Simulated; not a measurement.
# Ta4W: properties of a relaxed candidate, part 2 of 3

Aim: for this structure of Ta4W, see whether it has a gap, which orbitals make up the states near it and how charge is shared, tighten the relaxation and compute its phonons.

DFT PBE, scalar-relativistic, plane waves, PAW. The steps go on from the part before.

## Step 3: A stricter relaxation, on the response runs' mesh and smearing

input.yaml reads:

```yaml
crystal:
  lattice:
    - [2.3230573033, 1.3412177594, 4.7545496227]
    - [-2.3230573033, 1.3412177594, 4.7545496227]
    - [0.0, -2.6824355188, 4.7545496227]
  atoms:
    - { symbol: Ta, position: [0.8975134957, 0.8975134957, 0.8975134957] }
    - { symbol: Ta, position: [0.1024865043, 0.1024865043, 0.1024865043] }
    - { symbol: Ta, position: [0.6956095302, 0.6956095302, 0.6956095302] }
    - { symbol: Ta, position: [0.3043904698, 0.3043904698, 0.3043904698] }
    - { symbol: W, position: [0.5, 0.5, 0.5] }
basis:
  ecutwfc: 420
kpoints:
  mp_grid: { grid: [12, 12, 12] }
hamiltonian:
  xc: pbe
scf:
  occupations: { method: fermi_dirac, width: 0.15 }
output:
  forces: true
  stress: true
  eigenvalues: true
relax:
  adjacent_minimum: "off"
  f_tol: 0.001
  max_steps: 60
  cell: { stress_tol: 0.01 }
```

Launch:

```sh
$ dft run input.yaml --threads 1 --pin off --max-ram 2560MiB --backend cpu --events-out ev --progress --plain --runs-dir out
```

Standard output:

```text
Warning: RAYON_NUM_THREADS=1 ignored (pool sized by the plan → 1); use --threads N
band count auto-derived: 41 (N_el = 66.0; filled up to band 33; 40 by the electrons, moments and atoms)
Engine: dft, x86_64-unknown-linux-gnu
Pseudopotentials: kind: paw
Pseudopotential: Ta, paw, valence charge 13, recommended cutoff 420 eV (normal), Ta.paw
Pseudopotential: W, paw, valence charge 14, recommended cutoff 420 eV (normal), W.paw
Functional definition: PBE
  parameter kappa = 0.804
  parameter beta = 0.06672455060314922
  exchange = pbe_x(kappa = kappa, mu = beta*pi^2/3)
  correlation = pbe_c(beta = beta)
Crystal: 5 atoms, lattice volume = 88.883 Å³
Basis set: ecut = 420 eV, 1737 PW (Γ), exchange–correlation on 80×80×80 points (8 copies of the dense FFT grid, shifted against one another)
Bands: 41, of which v1, the nominal top of the filled ones, is band 33 counted from 1 (32 counted from 0)
Symmetry: 12 space group operations
Space group: R-3m (ITA 166), of the structure as read, at distance tolerance 4.5e-5 Å
k-points: 189 of 1728
Non-local potential: Ta, projectors of the file, l = 0: 3, l = 1: 2, l = 2: 2, l = 3: 1
Non-local potential: W, projectors of the file, l = 0: 3, l = 1: 2, l = 2: 2, l = 3: 1
PAW form: soft (Blöchl's): semilocal exchange-correlation on the pseudo side does not see the compensation charge
PAW one-centre angular grid: Ta, 590 points (default); XC on 64 Gauss nodes
PAW one-centre angular grid: W, 590 points (default); XC on 64 Gauss nodes
Initial density: superposition of atomic densities (neutral atoms: chi_scale 0, normalization atom), corrected by the library's trained network
Initial wavefunctions: pseudopotential atomic-orbital guess
Functional: x = pbe(κ = 0.804, μ = 0.2195149727645171), c = pbe(β = 0.06672455060314922)
SCF iter   1: F=—  HF=-50114.246617 eV  |F-HF|=—  |Δ(HF+E_count)|=         —  Δρ=4.64e-3  dr2=3.93e-2  ethr=1.77e-3  ⟨swp⟩=4.3  Hψ=29263  notcnv=0
preconditioner: auto → Kerker (q_TF=auto, 2.596 Å⁻¹)  [metal: Δε(μ)=0.002 eV  Ē_g=4.624 eV  σ=0.150 eV  W_gap=0.00  n_scr=20 (ndim 8)  ℏωp=20.1 eV  f_vac=0.000  D(μ)=5.18/eV (n_scr^D=58)]
SCF iter   2: F=—  HF=-50114.242880 eV  |F-HF|=—  |Δ(HF+E_count)|=   3.74e-3  Δρ=2.51e-3  dr2=1.08e-2  ethr=5.95e-5  ⟨swp⟩=1.0  Hψ=9261  notcnv=0
SCF iter   3: F=—  HF=-50114.241580 eV  |F-HF|=—  |Δ(HF+E_count)|=   1.30e-3  Δρ=2.84e-4  dr2=6.33e-5  ethr=1.64e-5  ⟨swp⟩=2.0  Hψ=8851  notcnv=0
SCF iter   4: F=—  HF=-50114.241576 eV  |F-HF|=—  |Δ(HF+E_count)|=   4.55e-6  Δρ=4.56e-5  dr2=1.72e-6  ethr=9.59e-8  ⟨swp⟩=2.0  Hψ=10371  notcnv=0
iter 5 did not close the SCF: its close was put off for the readings that it lacked (scf_convergence_deferred on its scf_iter line)
SCF iter   5: F=-50114.241576 eV  HF=-50114.241576 eV  |F-HF|=1.02e-8  |Δ(HF+E_count)|=   8.52e-8  Δρ=6.91e-6  dr2=3.71e-8  ethr=2.61e-9  ⟨swp⟩=2.4  Hψ=12342  notcnv=0
SCF iter   6: F=-50114.241576 eV  HF=-50114.241576 eV  |F-HF|=7.57e-10  |Δ(HF+E_count)|=   4.33e-9  Δρ=1.47e-6  dr2=1.92e-9  ethr=5.62e-11  ⟨swp⟩=3.2  Hψ=30631  notcnv=0
SCF 1 converged in 6 iterations: F = -50114.241576 eV  dr2 = 1.92e-9
relax step   1: F+E_penalty+E_count = -50114.24157574 eV  Δ(F+E_penalty+E_count) = +0.000e0 eV  max|allowed force component| = 4.470e-2 eV/Å  Δτ_max = 0.0000 Å  P = +0.295 GPa  Ω = 88.883 Å³  (6 SCF iters, dr2 threshold 1.00e-7 eV, accepted)
Crystal: 5 atoms, lattice volume = 89.397 Å³
Initial density: handed on by an earlier stage of this run
Initial wavefunctions: those handed on with the density
iter 1 solved again at ethr=6.88e-6 eV; its pass at ethr=3.10e-3 eV (dr2=4.54e-3 eV) is discarded
SCF iter   1: F=—  HF=-50114.240141 eV  |F-HF|=—  |Δ(HF+E_count)|=         —  Δρ=1.56e-3  dr2=4.45e-3  ethr=6.88e-6  ⟨swp⟩=3.0  Hψ=35361  notcnv=0
preconditioner: auto → Kerker (q_TF=auto, 2.594 Å⁻¹)  [metal: Δε(μ)=0.003 eV  Ē_g=4.606 eV  σ=0.150 eV  W_gap=0.00  n_scr=20 (ndim 8)  ℏωp=20.0 eV  f_vac=0.000  D(μ)=5.28/eV (n_scr^D=58)]
SCF iter   2: F=—  HF=-50114.239705 eV  |F-HF|=—  |Δ(HF+E_count)|=   4.36e-4  Δρ=7.95e-4  dr2=1.06e-3  ethr=6.75e-6  ⟨swp⟩=1.0  Hψ=7749  notcnv=0
SCF iter   3: F=—  HF=-50114.239550 eV  |F-HF|=—  |Δ(HF+E_count)|=   1.55e-4  Δρ=9.80e-5  dr2=1.30e-5  ethr=1.61e-6  ⟨swp⟩=2.0  Hψ=8751  notcnv=0
SCF iter   4: F=—  HF=-50114.239548 eV  |F-HF|=—  |Δ(HF+E_count)|=   2.08e-6  Δρ=1.76e-5  dr2=2.54e-7  ethr=1.97e-8  ⟨swp⟩=2.0  Hψ=10241  notcnv=0
iter 5 did not close the SCF: its close was put off for the readings that it lacked (scf_convergence_deferred on its scf_iter line)
SCF iter   5: F=-50114.239548 eV  HF=-50114.239548 eV  |F-HF|=2.12e-9  |Δ(HF+E_count)|=   2.44e-8  Δρ=2.31e-6  dr2=4.58e-9  ethr=3.85e-10  ⟨swp⟩=2.0  Hψ=10444  notcnv=0
SCF iter   6: F=-50114.239548 eV  HF=-50114.239548 eV  |F-HF|=0.00e0  |Δ(HF+E_count)|=   1.21e-9  Δρ=3.49e-7  dr2=7.11e-11  ethr=6.94e-12  ⟨swp⟩=2.0  Hψ=24913  notcnv=0
SCF 2 converged in 6 iterations: F = -50114.239548 eV  dr2 = 7.11e-11
relax step   2: F+E_penalty+E_count = -50114.23954831 eV  Δ(F+E_penalty+E_count) = +2.027e-3 eV  max|allowed force component| = 9.349e-2 eV/Å  Δτ_max = 0.0106 Å  P = -0.999 GPa  Ω = 89.397 Å³  energy of the carried Pulay correction = -1.863e-4 eV  (6 SCF iters, dr2 threshold 3.11e-7 eV, rejected (line search))
Crystal: 5 atoms, lattice volume = 88.986 Å³
iter 1 solved again at ethr=2.65e-6 eV; its pass at ethr=3.10e-3 eV (dr2=1.75e-3 eV) is discarded
SCF iter   1: F=—  HF=-50114.242083 eV  |F-HF|=—  |Δ(HF+E_count)|=         —  Δρ=9.82e-4  dr2=1.72e-3  ethr=2.65e-6  ⟨swp⟩=2.7  Hψ=34498  notcnv=0
preconditioner: auto → Kerker (q_TF=auto, 2.596 Å⁻¹)  [metal: Δε(μ)=0.002 eV  Ē_g=4.625 eV  σ=0.150 eV  W_gap=0.00  n_scr=20 (ndim 8)  ℏωp=20.1 eV  f_vac=0.000  D(μ)=5.21/eV (n_scr^D=58)]
SCF iter   2: F=—  HF=-50114.241915 eV  |F-HF|=—  |Δ(HF+E_count)|=   1.68e-4  Δρ=5.05e-4  dr2=4.16e-4  ethr=2.61e-6  ⟨swp⟩=1.0  Hψ=7749  notcnv=0
SCF iter   3: F=—  HF=-50114.241856 eV  |F-HF|=—  |Δ(HF+E_count)|=   5.86e-5  Δρ=6.03e-5  dr2=4.46e-6  ethr=6.31e-7  ⟨swp⟩=2.0  Hψ=8909  notcnv=0
SCF iter   4: F=—  HF=-50114.241858 eV  |F-HF|=—  |Δ(HF+E_count)|=   2.37e-6  Δρ=1.09e-5  dr2=1.20e-7  ethr=6.76e-9  ⟨swp⟩=2.0  Hψ=10312  notcnv=0
SCF iter   5: F=—  HF=-50114.241858 eV  |F-HF|=—  |Δ(HF+E_count)|=   1.30e-8  Δρ=1.33e-6  dr2=1.45e-9  ethr=1.82e-10  ⟨swp⟩=2.0  Hψ=10437  notcnv=0
SCF iter   6: F=—  HF=-50114.241858 eV  |F-HF|=—  |Δ(HF+E_count)|=  3.78e-10  Δρ=1.95e-7  dr2=2.43e-11  ethr=2.20e-12  ⟨swp⟩=2.8  Hψ=14398  notcnv=0
SCF iter   7: F=-50114.241858 eV  HF=-50114.241858 eV  |F-HF|=7.28e-12  |Δ(HF+E_count)|=  2.18e-11  Δρ=3.31e-8  dr2=7.23e-13  ethr=1.00e-12  ⟨swp⟩=5.9  Hψ=32031  notcnv=0
SCF 3 converged in 7 iterations: F = -50114.241858 eV  dr2 = 7.23e-13
relax step   3: F+E_penalty+E_count = -50114.24185827 eV  Δ(F+E_penalty+E_count) = -2.825e-4 eV  max|allowed force component| = 4.112e-3 eV/Å  Δτ_max = 0.0038 Å  P = +0.020 GPa  Ω = 88.986 Å³  energy of the carried Pulay correction = -3.746e-5 eV  (7 SCF iters, accepted)
Crystal: 5 atoms, lattice volume = 89.001 Å³
iter 1 solved again at ethr=1.42e-8 eV; its pass at ethr=3.10e-3 eV (dr2=9.40e-6 eV) is discarded
SCF iter   1: F=—  HF=-50114.241854 eV  |F-HF|=—  |Δ(HF+E_count)|=         —  Δρ=6.61e-5  dr2=9.42e-6  ethr=1.42e-8  ⟨swp⟩=2.0  Hψ=29408  notcnv=0
preconditioner: auto → Kerker (q_TF=auto, 2.596 Å⁻¹)  [metal: Δε(μ)=0.004 eV  Ē_g=4.626 eV  σ=0.150 eV  W_gap=0.01  n_scr=20 (ndim 8)  ℏωp=20.1 eV  f_vac=0.000  D(μ)=5.21/eV (n_scr^D=58)]
SCF iter   2: F=—  HF=-50114.241856 eV  |F-HF|=—  |Δ(HF+E_count)|=   1.85e-6  Δρ=3.45e-5  dr2=2.52e-6  ethr=1.42e-8  ⟨swp⟩=1.0  Hψ=7749  notcnv=0
SCF iter   3: F=—  HF=-50114.241855 eV  |F-HF|=—  |Δ(HF+E_count)|=   9.73e-7  Δρ=3.26e-6  dr2=1.09e-8  ethr=3.82e-9  ⟨swp⟩=2.0  Hψ=8917  notcnv=0
iter 4 did not close the SCF: its close was put off for the readings that it lacked (scf_convergence_deferred on its scf_iter line)
SCF iter   4: F=-50114.241855 eV  HF=-50114.241855 eV  |F-HF|=1.67e-10  |Δ(HF+E_count)|=   1.01e-9  Δρ=5.71e-7  dr2=2.89e-10  ethr=1.66e-11  ⟨swp⟩=2.1  Hψ=14255  notcnv=0
iter 5 did not close the SCF: its close was put off for the readings that it lacked (scf_convergence_deferred on its scf_iter line)
SCF iter   5: F=-50114.241855 eV  HF=-50114.241855 eV  |F-HF|=0.00e0  |Δ(HF+E_count)|=  5.82e-11  Δρ=1.25e-7  dr2=1.60e-11  ethr=1.00e-12  ⟨swp⟩=1.5  Hψ=8772  notcnv=0
SCF iter   6: F=-50114.241855 eV  HF=-50114.241855 eV  |F-HF|=1.46e-11  |Δ(HF+E_count)|=    0.00e0  Δρ=2.30e-8  dr2=4.24e-13  ethr=1.00e-12  ⟨swp⟩=2.0  Hψ=18752  notcnv=0
SCF 4 converged in 6 iterations: F = -50114.241855 eV  dr2 = 4.24e-13
relax step   4: F+E_penalty+E_count = -50114.24185499 eV  Δ(F+E_penalty+E_count) = +3.284e-6 eV  max|allowed force component| = 1.403e-3 eV/Å  Δτ_max = 0.0004 Å  P = -0.013 GPa  Ω = 89.001 Å³  energy of the carried Pulay correction = -4.293e-5 eV  (6 SCF iters, dr2 threshold 1.86e-9 eV, accepted)
Crystal: 5 atoms, lattice volume = 88.997 Å³
iter 1 solved again at ethr=7.17e-10 eV; its pass at ethr=3.10e-3 eV (dr2=4.73e-7 eV) is discarded
SCF iter   1: F=—  HF=-50114.241857 eV  |F-HF|=—  |Δ(HF+E_count)|=         —  Δρ=1.50e-5  dr2=5.52e-7  ethr=7.17e-10  ⟨swp⟩=2.0  Hψ=34558  notcnv=0
SCF iter   2: F=—  HF=-50114.241857 eV  |F-HF|=—  |Δ(HF+E_count)|=   3.18e-7  Δρ=7.96e-6  dr2=1.57e-7  ethr=7.17e-10  ⟨swp⟩=1.0  Hψ=7750  notcnv=0
SCF iter   3: F=—  HF=-50114.241857 eV  |F-HF|=—  |Δ(HF+E_count)|=   2.97e-8  Δρ=1.14e-6  dr2=3.11e-9  ethr=2.38e-10  ⟨swp⟩=2.1  Hψ=8937  notcnv=0
iter 4 did not close the SCF: its close was put off for the readings that it lacked (scf_convergence_deferred on its scf_iter line)
SCF iter   4: F=-50114.241857 eV  HF=-50114.241857 eV  |F-HF|=7.28e-11  |Δ(HF+E_count)|=   1.06e-9  Δρ=2.63e-7  dr2=8.41e-11  ethr=4.72e-12  ⟨swp⟩=2.0  Hψ=10250  notcnv=0
iter 5 did not close the SCF: its close was put off for the readings that it lacked (scf_convergence_deferred on its scf_iter line)
SCF iter   5: F=-50114.241857 eV  HF=-50114.241857 eV  |F-HF|=1.46e-11  |Δ(HF+E_count)|=  1.46e-11  Δρ=4.44e-8  dr2=1.68e-12  ethr=1.00e-12  ⟨swp⟩=1.0  Hψ=7749  notcnv=0
iter 6 did not close the SCF: its close was put off for the readings that it lacked (scf_convergence_deferred on its scf_iter line)
SCF iter   6: F=-50114.241857 eV  HF=-50114.241857 eV  |F-HF|=7.28e-12  |Δ(HF+E_count)|=  7.28e-12  Δρ=1.33e-8  dr2=1.96e-13  ethr=1.00e-12  ⟨swp⟩=1.0  Hψ=7749  notcnv=0
iter 7 did not close the SCF: its close was put off for the readings that it lacked (scf_convergence_deferred on its scf_iter line)
SCF iter   7: F=-50114.241857 eV  HF=-50114.241857 eV  |F-HF|=0.00e0  |Δ(HF+E_count)|=  7.28e-12  Δρ=3.33e-9  dr2=1.89e-14  ethr=1.00e-12  ⟨swp⟩=1.0  Hψ=7749  notcnv=0
SCF iter   8: F=-50114.241857 eV  HF=-50114.241857 eV  |F-HF|=2.18e-11  |Δ(HF+E_count)|=  1.46e-11  Δρ=9.13e-10  dr2=1.99e-15  ethr=1.00e-12  ⟨swp⟩=1.0  Hψ=16268  notcnv=0
SCF 5 converged in 8 iterations: F = -50114.241857 eV  dr2 = 1.99e-15
relax step   5: F+E_penalty+E_count = -50114.24185728 eV  Δ(F+E_penalty+E_count) = -2.295e-6 eV  max|allowed force component| = 2.117e-4 eV/Å  Δτ_max = 0.0001 Å  P = -0.002 GPa  Ω = 88.997 Å³  energy of the carried Pulay correction = -4.120e-5 eV  (8 SCF iters, dr2 threshold 1.47e-9 eV, accepted)
Initial wavefunctions: pseudopotential atomic-orbital guess (no wavefunctions were taken with the density)
iter 1 solved again at ethr=2.83e-9 eV; its pass at ethr=3.10e-3 eV (dr2=1.87e-6 eV) is discarded
SCF iter   1: F=—  HF=-50114.241903 eV  |F-HF|=—  |Δ(HF+E_count)|=         —  Δρ=9.16e-6  dr2=2.47e-9  ethr=2.83e-9  ⟨swp⟩=4.2  Hψ=53607  notcnv=0
SCF iter   2: F=—  HF=-50114.241903 eV  |F-HF|=—  |Δ(HF+E_count)|=   4.07e-7  Δρ=4.67e-6  dr2=6.53e-10  ethr=3.74e-12  ⟨swp⟩=2.2  Hψ=14296  notcnv=0
iter 3 did not close the SCF: its close was put off for the readings that it lacked (scf_convergence_deferred on its scf_iter line)
SCF iter   3: F=-50114.241903 eV  HF=-50114.241903 eV  |F-HF|=1.46e-11  |Δ(HF+E_count)|=   3.00e-8  Δρ=7.75e-8  dr2=1.77e-12  ethr=1.00e-12  ⟨swp⟩=2.0  Hψ=14080  notcnv=0
iter 4 did not close the SCF: its close was put off for the readings that it lacked (scf_convergence_deferred on its scf_iter line)
SCF iter   4: F=-50114.241903 eV  HF=-50114.241903 eV  |F-HF|=7.28e-12  |Δ(HF+E_count)|=  1.46e-11  Δρ=2.25e-8  dr2=2.32e-13  ethr=1.00e-12  ⟨swp⟩=1.0  Hψ=7749  notcnv=0
iter 5 did not close the SCF: its close was put off for the readings that it lacked (scf_convergence_deferred on its scf_iter line)
SCF iter   5: F=-50114.241903 eV  HF=-50114.241903 eV  |F-HF|=1.46e-11  |Δ(HF+E_count)|=  7.28e-12  Δρ=3.24e-9  dr2=5.69e-15  ethr=1.00e-12  ⟨swp⟩=1.0  Hψ=7749  notcnv=0
iter 6 did not close the SCF: its close was put off for the readings that it lacked (scf_convergence_deferred on its scf_iter line)
SCF iter   6: F=-50114.241903 eV  HF=-50114.241903 eV  |F-HF|=0.00e0  |Δ(HF+E_count)|=  1.46e-11  Δρ=6.20e-10  dr2=1.67e-16  ethr=1.00e-12  ⟨swp⟩=1.0  Hψ=7749  notcnv=0
SCF iter   7: F=-50114.241903 eV  HF=-50114.241903 eV  |F-HF|=7.28e-12  |Δ(HF+E_count)|=  7.28e-12  Δρ=9.19e-11  dr2=5.30e-18  ethr=1.00e-12  ⟨swp⟩=2.0  Hψ=18708  notcnv=0
SCF 6 converged in 7 iterations: F = -50114.241903 eV  dr2 = 5.30e-18
relax step   6: F+E_penalty+E_count = -50114.24190305 eV  Δ(F+E_penalty+E_count) = -4.577e-5 eV  max|allowed force component| = 2.139e-4 eV/Å  Δτ_max = 0.0000 Å  P = -0.002 GPa  Ω = 88.997 Å³  stress off target by 8.43e-3 GPa  SCF on the basis re-selected at this cell (its energy is not comparable with the rows above)  (7 SCF iters)
basis re-selected at this cell: Δ(F+E_penalty+E_count) = -4.577e-5 eV, ΔP = +0.000 GPa vs the last step (what re-selecting the basis moved, of the pressure what is left beyond the Pulay correction that the steps carried, after the strain that the cell walked since its last selection, with what the two solves' SCF thresholds leave and, on support functions, any second-order correction that the steps lacked; it is no measure of the basis error at this ecutwfc). This SCF's stress stands 8.43e-3 GPa from its target on what of the cell is left free (relax.cell.stress_tol is 1.00e-2 GPa) and its largest allowed force component is 2.14e-4 eV/Å (relax.f_tol is 1.00e-3 eV/Å): within both
SCF converged after 7 iterations
Free energy (F): -50114.241903 eV
Harris-Foulkes:  -50114.241903 eV  (|F-HF|=7.28e-12)
Internal energy: -50113.854959 eV  (E = F + TS)
E sigma→0 (E₀):  -50114.048431 eV
Entropy (-TS):   -0.386944 eV (-77.389 meV/atom)
Fermi energy:    18.990906 eV
--- Per-component energies (eV) ---
  E_band       = -518.932861
  E_kinetic    = 1912.089551
  E_local      = -2853.404370  (includes V_loc(G=0)·N_el)
  E_nonlocal   = 60.189817
  E_hartree    = 996.733141
  E_xc         = -1140.170840
  E_vxc        = -1054.204732  (∫ρ·V_xc dr)
  E_paw        = -42149.131145  (= ΣΔE_a)
  E_vpaw       = -577.069948  (= ΣTr[D̂ρ^β])
  E_aug_tail   = 0.000538  (compensation charges beyond the density's cutoff)
  E_ewald      = -6940.161651
  E_smearing   = -0.386944  (= −TS)
  E_closure    = 0.000000  (closes the sum)
  Σ components = -50114.241903   (vs F -50114.241903, Δ=0.00e0)
--- Forces (eV/Å), atoms counted from 1 ---
  atom   1  Ta     0.00000000     0.00000000     0.00010835
  atom   2  Ta     0.00000000    -0.00000000    -0.00010835
  atom   3  Ta     0.00000000     0.00000000    -0.00021390
  atom   4  Ta     0.00000000    -0.00000000     0.00021390
  atom   5  W      0.00000000    -0.00000000    -0.00000000
  max |Σ_I F_I| component: 3.37e-29 eV/Å
--- Stress (GPa, compression-positive) ---
        0.001869       0.000000      -0.000000
        0.000000       0.001869       0.000000
       -0.000000       0.000000      -0.008432
  P = ⅓ Tr σ = -0.0016 GPa (-0.016 kbar)
--- Band table (eV; the first three rows and the last of 189) ---
  k-point 0: bands = ["-54.1300", "-48.1883", "-48.1376", "-48.0233", "-47.9468", "-18.4195", "-18.4195", "-18.4174", "-15.0151", "-14.9714", "-14.9714", "-14.7752", "-14.7547", "-14.7547", "-14.5980", "-14.5980", "-14.4595", "-14.2628", "-14.1710", "-14.1710", "10.9222", "16.4043", "16.4043", "16.5658", "16.5658", "17.0724", "17.2171", "17.2171", "17.2630", "17.2630", "17.4233", "18.1819", "18.6829", "19.4807", "19.4807", "19.6052", "22.5177", "22.5177", "23.0326", "23.0326", "23.5123"]
  k-point 1: bands = ["-54.1299", "-48.1871", "-48.1378", "-48.0229", "-47.9484", "-18.4201", "-18.4194", "-18.4174", "-15.0267", "-14.9765", "-14.9678", "-14.7924", "-14.7678", "-14.7385", "-14.5789", "-14.5715", "-14.4589", "-14.2657", "-14.1868", "-14.1706", "11.0342", "16.1660", "16.4545", "16.5435", "16.6145", "16.6545", "16.8044", "17.1631", "17.3623", "17.6935", "17.9094", "18.2093", "18.9170", "19.4587", "19.5669", "19.6024", "22.3706", "22.4490", "22.5501", "22.5770", "23.4168"]
  k-point 2: bands = ["-54.1299", "-48.1838", "-48.1382", "-48.0216", "-47.9527", "-18.4218", "-18.4210", "-18.4158", "-15.0610", "-14.9933", "-14.9441", "-14.8220", "-14.7870", "-14.7035", "-14.5410", "-14.5230", "-14.4542", "-14.2762", "-14.2258", "-14.1689", "11.3624", "15.8414", "15.9916", "16.4376", "16.4819", "16.6020", "16.7562", "17.1379", "17.5106", "18.0316", "18.4150", "18.5163", "19.2342", "19.3920", "19.6920", "19.8542", "21.3781", "21.8615", "22.0964", "22.6109", "23.2768"]
  k-point 188: bands = ["-54.1299", "-48.1629", "-48.1577", "-48.0353", "-47.9404", "-18.4203", "-18.4203", "-18.4043", "-14.9051", "-14.9051", "-14.8947", "-14.8931", "-14.8931", "-14.7185", "-14.5302", "-14.5302", "-14.4700", "-14.4613", "-14.1623", "-14.1623", "13.1726", "13.2961", "14.9800", "14.9800", "16.4884", "16.4986", "17.7373", "17.7373", "17.8951", "17.8951", "18.0846", "18.0846", "18.4027", "18.4027", "22.2280", "22.2280", "22.2537", "22.6802", "22.7661", "22.7661", "23.2038"]
--- Relaxed structure (5 steps of the walk, 4 accepted, 1 SCFs on fresh bases) ---
  F+E_penalty+E_count = -50114.24190305 eV   max|allowed force component| = 2.139e-4 eV/Å   (the final SCF, on the basis selected at the relaxed cell)
  cell:  # Å, volume = 88.9965 Å³
    - [2.324822963309346, 1.342237163684874, 4.753381749780559]
    - [-2.324822963309346, 1.342237163684874, 4.753381749780559]
    - [1.8103030827838958e-19, -2.684474327369748, 4.753381749780559]
  atoms:
    - { symbol: Ta, position: [0.8976351230665225, 0.8976351230665225, 0.8976351230665225] }
    - { symbol: Ta, position: [0.10236487693347772, 0.10236487693347772, 0.10236487693347772] }
    - { symbol: Ta, position: [0.6958513724735331, 0.6958513724735331, 0.6958513724735331] }
    - { symbol: Ta, position: [0.30414862752646715, 0.30414862752646715, 0.30414862752646715] }
    - { symbol: W, position: [0.5, 0.5, 0.5] }
```

Run time: 8.4 min. Hardware: 1 thread of Intel Xeon at 2.50GHz (Skylake/Cascade Lake), shared host; peak memory 0.78 GiB.

Step by step:

| step | E - E(step 1) (eV/cell) | largest force component (eV/Å) | pressure (GPa) | volume (Å³) |
| --- | --- | --- | --- | --- |
| 1 | 0.0000 | 0.0447 | 0.30 | 88.88 |
| 2 | 0.0020 | 0.0935 | -1.00 | 89.40 |
| 3 | -0.0003 | 0.0041 | 0.02 | 88.99 |
| 4 | -0.0003 | 0.0014 | -0.01 | 89.00 |
| 5 | -0.0003 | 0.0002 | 0.00 | 89.00 |
| 6 | -0.0003 | 0.0002 | 0.00 | 89.00 |

Step 1 is the start. Step 6 repeats the geometry before it on a plane-wave basis chosen anew for that cell, so its energy need not be comparable with the rows above. Step 2 was tried and not accepted.

Lengths and angles in the start's conventional setting:

|  | before | after | change |
| --- | --- | --- | --- |
| a (Å) | 4.646 | 4.650 | +0.1 % |
| b (Å) | 4.646 | 4.650 | +0.1 % |
| c (Å) | 14.264 | 14.260 | 0.0 % |
| volume (Å³/atom) | 17.78 | 17.80 | +0.1 % |
| shortest distance (Å) | 2.790 | 2.793 | +0.1 % |
| space group (0.01 Å) | R-3m | R-3m | same |

Forces and stress were held to the start's 12 operations: a distortion of lower symmetry was not tested.

(Continued in part 3 of 3.)
